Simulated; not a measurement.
# InH3 (triplet): B3LYP, wB97X-V, wB97M-V over a scan of the scale of all distances, def2-SVP

How well do these functionals follow the top wave-function level for InH3 (triplet) over a scan of the scale of all distances?

Program: an electronic-structure code, Gaussian basis. Level of theory: def2-SVP, all electrons in the functionals. These are calculated values, not measurements.

To be run: B3LYP, wB97X-V, wB97M-V, at 0.883; 1.000; 1.119; 1.296; 1.507; 1.720; 1.970; 2.364.

12 further runs of the same task are left out: 4 for a known fault of the program, 6 that didn't finish, 2 set aside as unsound or not needed.

## 1. The system

The geometry derives from a PBE0/def2-TZVP stationary point (not a proven minimum). All distances are scaled together. No spin-orbit coupling is included. Elements past krypton take def2 core potentials.

4 atoms, charge 0, spin multiplicity 3.

Atoms are counted from 1 here; the program's logs count them from 0.

Bond lengths: In1–H2 1.760 Å, H3–H4 0.769 Å.

No dispersion term is added; wB97X-V, wB97M-V hold VV10 nonlocal correlation. B3LYP takes the VWN-RPA correlation.

The geometry shown and the zero of energy belong to the point 1.000. The yardstick, FCI, and other wave-function levels (R restricted, U unrestricted, valence and pair active spaces) come from earlier runs.

## 2. B3LYP, 0.883

The input, in.yaml:

```yaml
crystal:
  periodic: [false, false, false]
  atoms:
    - {symbol: In, position_ang: [0.000000, 0.015041, -0.033958]}
    - {symbol: H, position_ang: [0.000000, -1.524337, -0.244266]}
    - {symbol: H, position_ang: [0.339553, -0.094516, 2.056283]}
    - {symbol: H, position_ang: [-0.339553, -0.094516, 2.056283]}
basis:
  gaussian: {orbitals: def2-SVP}
magnetization: {spin_polarized: true, initial_magnetization: 2}
hamiltonian: {xc: {name: B3LYP}}
```

The run is started by

```console
dft run in.yaml --threads 1 --pin off --events-out ev --progress --plain --max-ram 2393MiB
```

Standard output (excerpt; [...] marks lines left out):

```text
Functional definition: B3LYP
  name "B3LYP"
  cite "Stephens, Devlin, Chabalowski & Frisch, J. Phys. Chem. 98, 11623 (1994) doi:10.1021/j100096a001"
  cite "Becke, Phys. Rev. A 38, 3098 (1988) doi:10.1103/PhysRevA.38.3098"
  cite "Lee, Yang & Parr, Phys. Rev. B 37, 785 (1988) doi:10.1103/PhysRevB.37.785"
  cite "Vosko, Wilk & Nusair, Can. J. Phys. 58, 1200 (1980) doi:10.1139/p80-159"
[...]
492 factors; integrals over basis functions are off by at most 1.1e-3 eV
[...]
mean field -5220.66687065 eV, -191.8559688013 hartree, gradient 4.2e-6 eV, S^2 2.002766; 0 other end points of the search recorded, 0 dependent functions left out
reference -5220.66707707 eV, -191.8559763871 hartree; 13, 11 occupied and 28, 30 virtual orbitals, 492 factors
Total energy: -5220.66707707 eV, -191.8559763871 hartree
```

It took 1.1 s on 1 thread of Arm Neoverse V2, shared host.

From the report: ⟨S²⟩ of the determinant 2.003 (pure triplet: 2.00).

## 3. B3LYP, 1.000

The input, in.yaml:

```yaml
crystal:
  periodic: [false, false, false]
  atoms:
    - {symbol: In, position_ang: [0.000000, 0.017034, -0.038458]}
    - {symbol: H, position_ang: [0.000000, -1.726316, -0.276632]}
    - {symbol: H, position_ang: [0.384545, -0.107040, 2.328746]}
    - {symbol: H, position_ang: [-0.384545, -0.107040, 2.328746]}
basis:
  gaussian: {orbitals: def2-SVP}
magnetization: {spin_polarized: true, initial_magnetization: 2}
hamiltonian: {xc: {name: B3LYP}}
```

Launched as before.

Standard output (excerpt; [...] marks lines left out):

```text
Functional definition: B3LYP
  name "B3LYP"
  cite "Stephens, Devlin, Chabalowski & Frisch, J. Phys. Chem. 98, 11623 (1994) doi:10.1021/j100096a001"
  cite "Becke, Phys. Rev. A 38, 3098 (1988) doi:10.1103/PhysRevA.38.3098"
  cite "Lee, Yang & Parr, Phys. Rev. B 37, 785 (1988) doi:10.1103/PhysRevB.37.785"
  cite "Vosko, Wilk & Nusair, Can. J. Phys. 58, 1200 (1980) doi:10.1139/p80-159"
[...]
494 factors; integrals over basis functions are off by at most 5.5e-4 eV
[...]
mean field -5221.30242994 eV, -191.8793251745 hartree, gradient 6.1e-5 eV, S^2 2.005793; 1 other end points of the search recorded, 0 dependent functions left out
reference -5221.30263778 eV, -191.8793328122 hartree; 13, 11 occupied and 28, 30 virtual orbitals, 494 factors
Total energy: -5221.30263778 eV, -191.8793328122 hartree
```

Run time: 1.3 s. Hardware: 1 thread of Arm Neoverse V2, shared host.

From the report: ⟨S²⟩ of the determinant 2.006 (pure triplet: 2.00).

## 4. B3LYP, 1.119

The input, in.yaml:

```yaml
crystal:
  periodic: [false, false, false]
  atoms:
    - {symbol: In, position_ang: [0.000000, 0.019061, -0.043034]}
    - {symbol: H, position_ang: [0.000000, -1.931748, -0.309551]}
    - {symbol: H, position_ang: [0.430306, -0.119778, 2.605867]}
    - {symbol: H, position_ang: [-0.430306, -0.119778, 2.605867]}
basis:
  gaussian: {orbitals: def2-SVP}
magnetization: {spin_polarized: true, initial_magnetization: 2}
hamiltonian: {xc: {name: B3LYP}}
```

The command is unchanged.

Standard output (excerpt; [...] marks lines left out):

```text
Functional definition: B3LYP
  name "B3LYP"
  cite "Stephens, Devlin, Chabalowski & Frisch, J. Phys. Chem. 98, 11623 (1994) doi:10.1021/j100096a001"
  cite "Becke, Phys. Rev. A 38, 3098 (1988) doi:10.1103/PhysRevA.38.3098"
  cite "Lee, Yang & Parr, Phys. Rev. B 37, 785 (1988) doi:10.1103/PhysRevB.37.785"
  cite "Vosko, Wilk & Nusair, Can. J. Phys. 58, 1200 (1980) doi:10.1139/p80-159"
[...]
494 factors; integrals over basis functions are off by at most 6.0e-4 eV
[...]
mean field -5221.14417482 eV, -191.8735094058 hartree, gradient 5.0e-6 eV, S^2 2.009965; 1 other end points of the search recorded, 0 dependent functions left out
reference -5221.14438946 eV, -191.8735172937 hartree; 13, 11 occupied and 28, 30 virtual orbitals, 494 factors
Total energy: -5221.14438946 eV, -191.8735172937 hartree
```

Run time: 1.3 s. Hardware: 1 thread of Arm Neoverse V2, shared host.

From the report: ⟨S²⟩ of the determinant 2.010 (pure triplet: 2.00).

From 1.000: +15.3 kJ/mol.

## 5. B3LYP, 1.296

The input, in.yaml:

```yaml
crystal:
  periodic: [false, false, false]
  atoms:
    - {symbol: In, position_ang: [0.000000, 0.022076, -0.049841]}
    - {symbol: H, position_ang: [0.000000, -2.237306, -0.358515]}
    - {symbol: H, position_ang: [0.498370, -0.138724, 3.018055]}
    - {symbol: H, position_ang: [-0.498370, -0.138724, 3.018055]}
basis:
  gaussian: {orbitals: def2-SVP}
magnetization: {spin_polarized: true, initial_magnetization: 2}
hamiltonian: {xc: {name: B3LYP}}
```

The command is unchanged.

Standard output (excerpt; [...] marks lines left out):

```text
Functional definition: B3LYP
  name "B3LYP"
  cite "Stephens, Devlin, Chabalowski & Frisch, J. Phys. Chem. 98, 11623 (1994) doi:10.1021/j100096a001"
  cite "Becke, Phys. Rev. A 38, 3098 (1988) doi:10.1103/PhysRevA.38.3098"
  cite "Lee, Yang & Parr, Phys. Rev. B 37, 785 (1988) doi:10.1103/PhysRevB.37.785"
  cite "Vosko, Wilk & Nusair, Can. J. Phys. 58, 1200 (1980) doi:10.1139/p80-159"
[...]
494 factors; integrals over basis functions are off by at most 9.9e-4 eV
[...]
mean field -5220.42523544 eV, -191.8470888709 hartree, gradient 1.5e-5 eV, S^2 2.011334; 4 other end points of the search recorded, 0 dependent functions left out
reference -5220.42545983 eV, -191.8470971174 hartree; 13, 11 occupied and 28, 30 virtual orbitals, 494 factors
Total energy: -5220.42545983 eV, -191.8470971174 hartree
```

Run time: 2.2 s. Hardware: 1 thread of Arm Neoverse V2, shared host.

From the report: ⟨S²⟩ of the determinant 2.011 (pure triplet: 2.00).

From 1.000: +84.6 kJ/mol.

## 6. B3LYP, 1.507

The input, in.yaml:

```yaml
crystal:
  periodic: [false, false, false]
  atoms:
    - {symbol: In, position_ang: [0.000000, 0.025670, -0.057956]}
    - {symbol: H, position_ang: [0.000000, -2.601558, -0.416884]}
    - {symbol: H, position_ang: [0.579509, -0.161309, 3.509421]}
    - {symbol: H, position_ang: [-0.579509, -0.161309, 3.509421]}
basis:
  gaussian: {orbitals: def2-SVP}
magnetization: {spin_polarized: true, initial_magnetization: 2}
hamiltonian: {xc: {name: B3LYP}}
```

Launched as before.

Standard output (excerpt; [...] marks lines left out):

```text
Functional definition: B3LYP
  name "B3LYP"
  cite "Stephens, Devlin, Chabalowski & Frisch, J. Phys. Chem. 98, 11623 (1994) doi:10.1021/j100096a001"
  cite "Becke, Phys. Rev. A 38, 3098 (1988) doi:10.1103/PhysRevA.38.3098"
  cite "Lee, Yang & Parr, Phys. Rev. B 37, 785 (1988) doi:10.1103/PhysRevB.37.785"
  cite "Vosko, Wilk & Nusair, Can. J. Phys. 58, 1200 (1980) doi:10.1139/p80-159"
[...]
496 factors; integrals over basis functions are off by at most 1.0e-3 eV
[...]
mean field -5219.47800409 eV, -191.8122787611 hartree, gradient 3.2e-6 eV, S^2 2.006123; 5 other end points of the search recorded, 0 dependent functions left out
reference -5219.47824537 eV, -191.8122876278 hartree; 13, 11 occupied and 28, 30 virtual orbitals, 496 factors
Total energy: -5219.47824537 eV, -191.8122876278 hartree
```

Wall time 2.5 s (1 thread of Arm Neoverse V2, shared host).

From the report: ⟨S²⟩ of the determinant 2.006 (pure triplet: 2.00).

From 1.000: +176.0 kJ/mol.

## 7. B3LYP, 1.720

The input, in.yaml:

```yaml
crystal:
  periodic: [false, false, false]
  atoms:
    - {symbol: In, position_ang: [0.000000, 0.029298, -0.066147]}
    - {symbol: H, position_ang: [0.000000, -2.969264, -0.475807]}
    - {symbol: H, position_ang: [0.661417, -0.184109, 4.005444]}
    - {symbol: H, position_ang: [-0.661417, -0.184109, 4.005444]}
basis:
  gaussian: {orbitals: def2-SVP}
magnetization: {spin_polarized: true, initial_magnetization: 2}
hamiltonian: {xc: {name: B3LYP}}
```

The command is unchanged.

Standard output (excerpt; [...] marks lines left out):

```text
Functional definition: B3LYP
  name "B3LYP"
  cite "Stephens, Devlin, Chabalowski & Frisch, J. Phys. Chem. 98, 11623 (1994) doi:10.1021/j100096a001"
  cite "Becke, Phys. Rev. A 38, 3098 (1988) doi:10.1103/PhysRevA.38.3098"
  cite "Lee, Yang & Parr, Phys. Rev. B 37, 785 (1988) doi:10.1103/PhysRevB.37.785"
  cite "Vosko, Wilk & Nusair, Can. J. Phys. 58, 1200 (1980) doi:10.1139/p80-159"
[...]
497 factors; integrals over basis functions are off by at most 3.1e-4 eV
[...]
mean field -5218.60089121 eV, -191.7800454572 hartree, gradient 9.0e-6 eV, S^2 2.002864; 7 other end points of the search recorded, 0 dependent functions left out
reference -5218.60114332 eV, -191.7800547219 hartree; 13, 11 occupied and 28, 30 virtual orbitals, 497 factors
Total energy: -5218.60114332 eV, -191.7800547219 hartree
```

Run time: 3.8 s. Hardware: 1 thread of Arm Neoverse V2, shared host.

From the report: ⟨S²⟩ of the determinant 2.003 (pure triplet: 2.00).

From 1.000: +260.7 kJ/mol.

## 8. B3LYP, 1.970

The input, in.yaml:

```yaml
crystal:
  periodic: [false, false, false]
  atoms:
    - {symbol: In, position_ang: [0.000000, 0.033557, -0.075762]}
    - {symbol: H, position_ang: [0.000000, -3.400843, -0.544965]}
    - {symbol: H, position_ang: [0.757554, -0.210869, 4.587630]}
    - {symbol: H, position_ang: [-0.757554, -0.210869, 4.587630]}
basis:
  gaussian: {orbitals: def2-SVP}
magnetization: {spin_polarized: true, initial_magnetization: 2}
hamiltonian: {xc: {name: B3LYP}}
```

The command is unchanged.

Standard output (excerpt; [...] marks lines left out):

```text
Functional definition: B3LYP
  name "B3LYP"
  cite "Stephens, Devlin, Chabalowski & Frisch, J. Phys. Chem. 98, 11623 (1994) doi:10.1021/j100096a001"
  cite "Becke, Phys. Rev. A 38, 3098 (1988) doi:10.1103/PhysRevA.38.3098"
  cite "Lee, Yang & Parr, Phys. Rev. B 37, 785 (1988) doi:10.1103/PhysRevB.37.785"
  cite "Vosko, Wilk & Nusair, Can. J. Phys. 58, 1200 (1980) doi:10.1139/p80-159"
[...]
497 factors; integrals over basis functions are off by at most 8.1e-4 eV
[...]
mean field -5217.69974624 eV, -191.7469289905 hartree, gradient 2.4e-6 eV, S^2 2.001739; 8 other end points of the search recorded, 0 dependent functions left out
reference -5217.70002357 eV, -191.7469391820 hartree; 13, 11 occupied and 28, 30 virtual orbitals, 497 factors
Total energy: -5217.70002357 eV, -191.7469391820 hartree
```

Run time: 6.5 s. Hardware: 1 thread of Arm Neoverse V2, shared host.

From the report: ⟨S²⟩ of the determinant 2.002 (pure triplet: 2.00).

From 1.000: +347.6 kJ/mol.

## 9. B3LYP, 2.364

The input, in.yaml:

```yaml
crystal:
  periodic: [false, false, false]
  atoms:
    - {symbol: In, position_ang: [0.000000, 0.040268, -0.090914]}
    - {symbol: H, position_ang: [0.000000, -4.081011, -0.653958]}
    - {symbol: H, position_ang: [0.909064, -0.253043, 5.505156]}
    - {symbol: H, position_ang: [-0.909064, -0.253043, 5.505156]}
basis:
  gaussian: {orbitals: def2-SVP}
magnetization: {spin_polarized: true, initial_magnetization: 2}
hamiltonian: {xc: {name: B3LYP}}
```

Same command.

Standard output (excerpt; [...] marks lines left out):

```text
Functional definition: B3LYP
  name "B3LYP"
  cite "Stephens, Devlin, Chabalowski & Frisch, J. Phys. Chem. 98, 11623 (1994) doi:10.1021/j100096a001"
  cite "Becke, Phys. Rev. A 38, 3098 (1988) doi:10.1103/PhysRevA.38.3098"
  cite "Lee, Yang & Parr, Phys. Rev. B 37, 785 (1988) doi:10.1103/PhysRevB.37.785"
  cite "Vosko, Wilk & Nusair, Can. J. Phys. 58, 1200 (1980) doi:10.1139/p80-159"
[...]
495 factors; integrals over basis functions are off by at most 2.2e-3 eV
[...]
mean field -5216.76259681 eV, -191.7124893843 hartree, gradient 7.9e-6 eV, S^2 2.465039; 15 other end points of the search recorded, 0 dependent functions left out
reference -5216.76292110 eV, -191.7125013016 hartree; 13, 11 occupied and 28, 30 virtual orbitals, 495 factors
Total energy: -5216.76292110 eV, -191.7125013016 hartree
```

It took 11 s on 1 thread of Arm Neoverse V2, shared host.

From the report: ⟨S²⟩ of the determinant 2.465 (pure triplet: 2.00).

From 1.000: +438.0 kJ/mol.

## 10. wB97X-V, 0.883

The input, in.yaml:

```yaml
crystal:
  periodic: [false, false, false]
  atoms:
    - {symbol: In, position_ang: [0.000000, 0.015041, -0.033958]}
    - {symbol: H, position_ang: [0.000000, -1.524337, -0.244266]}
    - {symbol: H, position_ang: [0.339553, -0.094516, 2.056283]}
    - {symbol: H, position_ang: [-0.339553, -0.094516, 2.056283]}
basis:
  gaussian: {orbitals: def2-SVP}
magnetization: {spin_polarized: true, initial_magnetization: 2}
hamiltonian: {xc: {name: wB97X-V}}
```

The command is unchanged.

Standard output (excerpt; [...] marks lines left out):

```text
Functional definition: wB97X-V
  name "wB97X-V"
  cite "Mardirossian & Head-Gordon, Phys. Chem. Chem. Phys. 16, 9904 (2014) doi:10.1039/C3CP54374A"
  cite "Becke, J. Chem. Phys. 107, 8554 (1997) doi:10.1063/1.475007"
  cite "Vydrov & Van Voorhis, J. Chem. Phys. 133, 244103 (2010) doi:10.1063/1.3521275"
[...]
      + integral(e_c_pw_opposite_spin*poly(b97_u_opposite, cos0, cos1)) + vv10(b, c)
492 factors; integrals over basis functions are off by at most 1.1e-3 eV
146 factors; integrals over basis functions are off by at most 1.0e-5 eV
[...]
mean field -5217.83045937 eV, -191.7517326093 hartree, gradient 4.1e-5 eV, S^2 2.003453; 0 other end points of the search recorded, 0 dependent functions left out
reference -5217.83046107 eV, -191.7517326717 hartree; 13, 11 occupied and 28, 30 virtual orbitals, 492 factors
Total energy: -5217.83046107 eV, -191.7517326717 hartree
```

Run time: 5 s. Hardware: 1 thread of Arm Neoverse V2, shared host.

From the report: ⟨S²⟩ of the determinant 2.003 (pure triplet: 2.00).

## 11. wB97X-V, 1.000

The input, in.yaml:

```yaml
crystal:
  periodic: [false, false, false]
  atoms:
    - {symbol: In, position_ang: [0.000000, 0.017034, -0.038458]}
    - {symbol: H, position_ang: [0.000000, -1.726316, -0.276632]}
    - {symbol: H, position_ang: [0.384545, -0.107040, 2.328746]}
    - {symbol: H, position_ang: [-0.384545, -0.107040, 2.328746]}
basis:
  gaussian: {orbitals: def2-SVP}
magnetization: {spin_polarized: true, initial_magnetization: 2}
hamiltonian: {xc: {name: wB97X-V}}
```

The command is unchanged.

Standard output (excerpt; [...] marks lines left out):

```text
Functional definition: wB97X-V
  name "wB97X-V"
  cite "Mardirossian & Head-Gordon, Phys. Chem. Chem. Phys. 16, 9904 (2014) doi:10.1039/C3CP54374A"
  cite "Becke, J. Chem. Phys. 107, 8554 (1997) doi:10.1063/1.475007"
  cite "Vydrov & Van Voorhis, J. Chem. Phys. 133, 244103 (2010) doi:10.1063/1.3521275"
[...]
      + integral(e_c_pw_opposite_spin*poly(b97_u_opposite, cos0, cos1)) + vv10(b, c)
494 factors; integrals over basis functions are off by at most 5.5e-4 eV
147 factors; integrals over basis functions are off by at most 1.2e-5 eV
[...]
mean field -5218.38873936 eV, -191.7722490206 hartree, gradient 8.7e-6 eV, S^2 2.007964; 1 other end points of the search recorded, 0 dependent functions left out
reference -5218.38874081 eV, -191.7722490737 hartree; 13, 11 occupied and 28, 30 virtual orbitals, 494 factors
Total energy: -5218.38874081 eV, -191.7722490737 hartree
```

It took 5.5 s on 1 thread of Arm Neoverse V2, shared host.

From the report: ⟨S²⟩ of the determinant 2.008 (pure triplet: 2.00).

## 12. wB97X-V, 1.119

The input, in.yaml:

```yaml
crystal:
  periodic: [false, false, false]
  atoms:
    - {symbol: In, position_ang: [0.000000, 0.019061, -0.043034]}
    - {symbol: H, position_ang: [0.000000, -1.931748, -0.309551]}
    - {symbol: H, position_ang: [0.430306, -0.119778, 2.605867]}
    - {symbol: H, position_ang: [-0.430306, -0.119778, 2.605867]}
basis:
  gaussian: {orbitals: def2-SVP}
magnetization: {spin_polarized: true, initial_magnetization: 2}
hamiltonian: {xc: {name: wB97X-V}}
```

Launched as before.

Standard output (excerpt; [...] marks lines left out):

```text
Functional definition: wB97X-V
  name "wB97X-V"
  cite "Mardirossian & Head-Gordon, Phys. Chem. Chem. Phys. 16, 9904 (2014) doi:10.1039/C3CP54374A"
  cite "Becke, J. Chem. Phys. 107, 8554 (1997) doi:10.1063/1.475007"
  cite "Vydrov & Van Voorhis, J. Chem. Phys. 133, 244103 (2010) doi:10.1063/1.3521275"
[...]
      + integral(e_c_pw_opposite_spin*poly(b97_u_opposite, cos0, cos1)) + vv10(b, c)
494 factors; integrals over basis functions are off by at most 6.0e-4 eV
147 factors; integrals over basis functions are off by at most 1.4e-5 eV
[...]
mean field -5218.14189078 eV, -191.7631775025 hartree, gradient 9.9e-6 eV, S^2 2.017065; 1 other end points of the search recorded, 0 dependent functions left out
reference -5218.14189202 eV, -191.7631775482 hartree; 13, 11 occupied and 28, 30 virtual orbitals, 494 factors
Total energy: -5218.14189202 eV, -191.7631775482 hartree
```

Run time: 5.5 s. Hardware: 1 thread of Arm Neoverse V2, shared host.

From the report: ⟨S²⟩ of the determinant 2.017 (pure triplet: 2.00).

From 1.000: +23.8 kJ/mol.

## 13. wB97X-V, 1.296

The input, in.yaml:

```yaml
crystal:
  periodic: [false, false, false]
  atoms:
    - {symbol: In, position_ang: [0.000000, 0.022076, -0.049841]}
    - {symbol: H, position_ang: [0.000000, -2.237306, -0.358515]}
    - {symbol: H, position_ang: [0.498370, -0.138724, 3.018055]}
    - {symbol: H, position_ang: [-0.498370, -0.138724, 3.018055]}
basis:
  gaussian: {orbitals: def2-SVP}
magnetization: {spin_polarized: true, initial_magnetization: 2}
hamiltonian: {xc: {name: wB97X-V}}
```

The command is unchanged.

Standard output (excerpt; [...] marks lines left out):

```text
Functional definition: wB97X-V
  name "wB97X-V"
  cite "Mardirossian & Head-Gordon, Phys. Chem. Chem. Phys. 16, 9904 (2014) doi:10.1039/C3CP54374A"
  cite "Becke, J. Chem. Phys. 107, 8554 (1997) doi:10.1063/1.475007"
  cite "Vydrov & Van Voorhis, J. Chem. Phys. 133, 244103 (2010) doi:10.1063/1.3521275"
[...]
      + integral(e_c_pw_opposite_spin*poly(b97_u_opposite, cos0, cos1)) + vv10(b, c)
494 factors; integrals over basis functions are off by at most 9.9e-4 eV
147 factors; integrals over basis functions are off by at most 1.7e-5 eV
[...]
mean field -5217.34619206 eV, -191.7339361139 hartree, gradient 5.8e-6 eV, S^2 2.021946; 1 other end points of the search recorded, 0 dependent functions left out
reference -5217.34619320 eV, -191.7339361559 hartree; 13, 11 occupied and 28, 30 virtual orbitals, 494 factors
Total energy: -5217.34619320 eV, -191.7339361559 hartree
```

Run time: 7 s. Hardware: 1 thread of Arm Neoverse V2, shared host.

From the report: ⟨S²⟩ of the determinant 2.022 (pure triplet: 2.00).

From 1.000: +100.6 kJ/mol.

## 14. wB97X-V, 1.507

The input, in.yaml:

```yaml
crystal:
  periodic: [false, false, false]
  atoms:
    - {symbol: In, position_ang: [0.000000, 0.025670, -0.057956]}
    - {symbol: H, position_ang: [0.000000, -2.601558, -0.416884]}
    - {symbol: H, position_ang: [0.579509, -0.161309, 3.509421]}
    - {symbol: H, position_ang: [-0.579509, -0.161309, 3.509421]}
basis:
  gaussian: {orbitals: def2-SVP}
magnetization: {spin_polarized: true, initial_magnetization: 2}
hamiltonian: {xc: {name: wB97X-V}}
```

The command is unchanged.

Standard output (excerpt; [...] marks lines left out):

```text
Functional definition: wB97X-V
  name "wB97X-V"
  cite "Mardirossian & Head-Gordon, Phys. Chem. Chem. Phys. 16, 9904 (2014) doi:10.1039/C3CP54374A"
  cite "Becke, J. Chem. Phys. 107, 8554 (1997) doi:10.1063/1.475007"
  cite "Vydrov & Van Voorhis, J. Chem. Phys. 133, 244103 (2010) doi:10.1063/1.3521275"
[...]
      + integral(e_c_pw_opposite_spin*poly(b97_u_opposite, cos0, cos1)) + vv10(b, c)
496 factors; integrals over basis functions are off by at most 1.0e-3 eV
147 factors; integrals over basis functions are off by at most 1.9e-5 eV
[...]
mean field -5216.39427449 eV, -191.6989537885 hartree, gradient 3.7e-6 eV, S^2 2.009654; 2 other end points of the search recorded, 0 dependent functions left out
reference -5216.39427554 eV, -191.6989538271 hartree; 13, 11 occupied and 28, 30 virtual orbitals, 496 factors
Total energy: -5216.39427554 eV, -191.6989538271 hartree
```

Wall time 8.5 s (1 thread of Arm Neoverse V2, shared host).

From the report: ⟨S²⟩ of the determinant 2.010 (pure triplet: 2.00).

From 1.000: +192.4 kJ/mol.

[end of part 1 of 3]
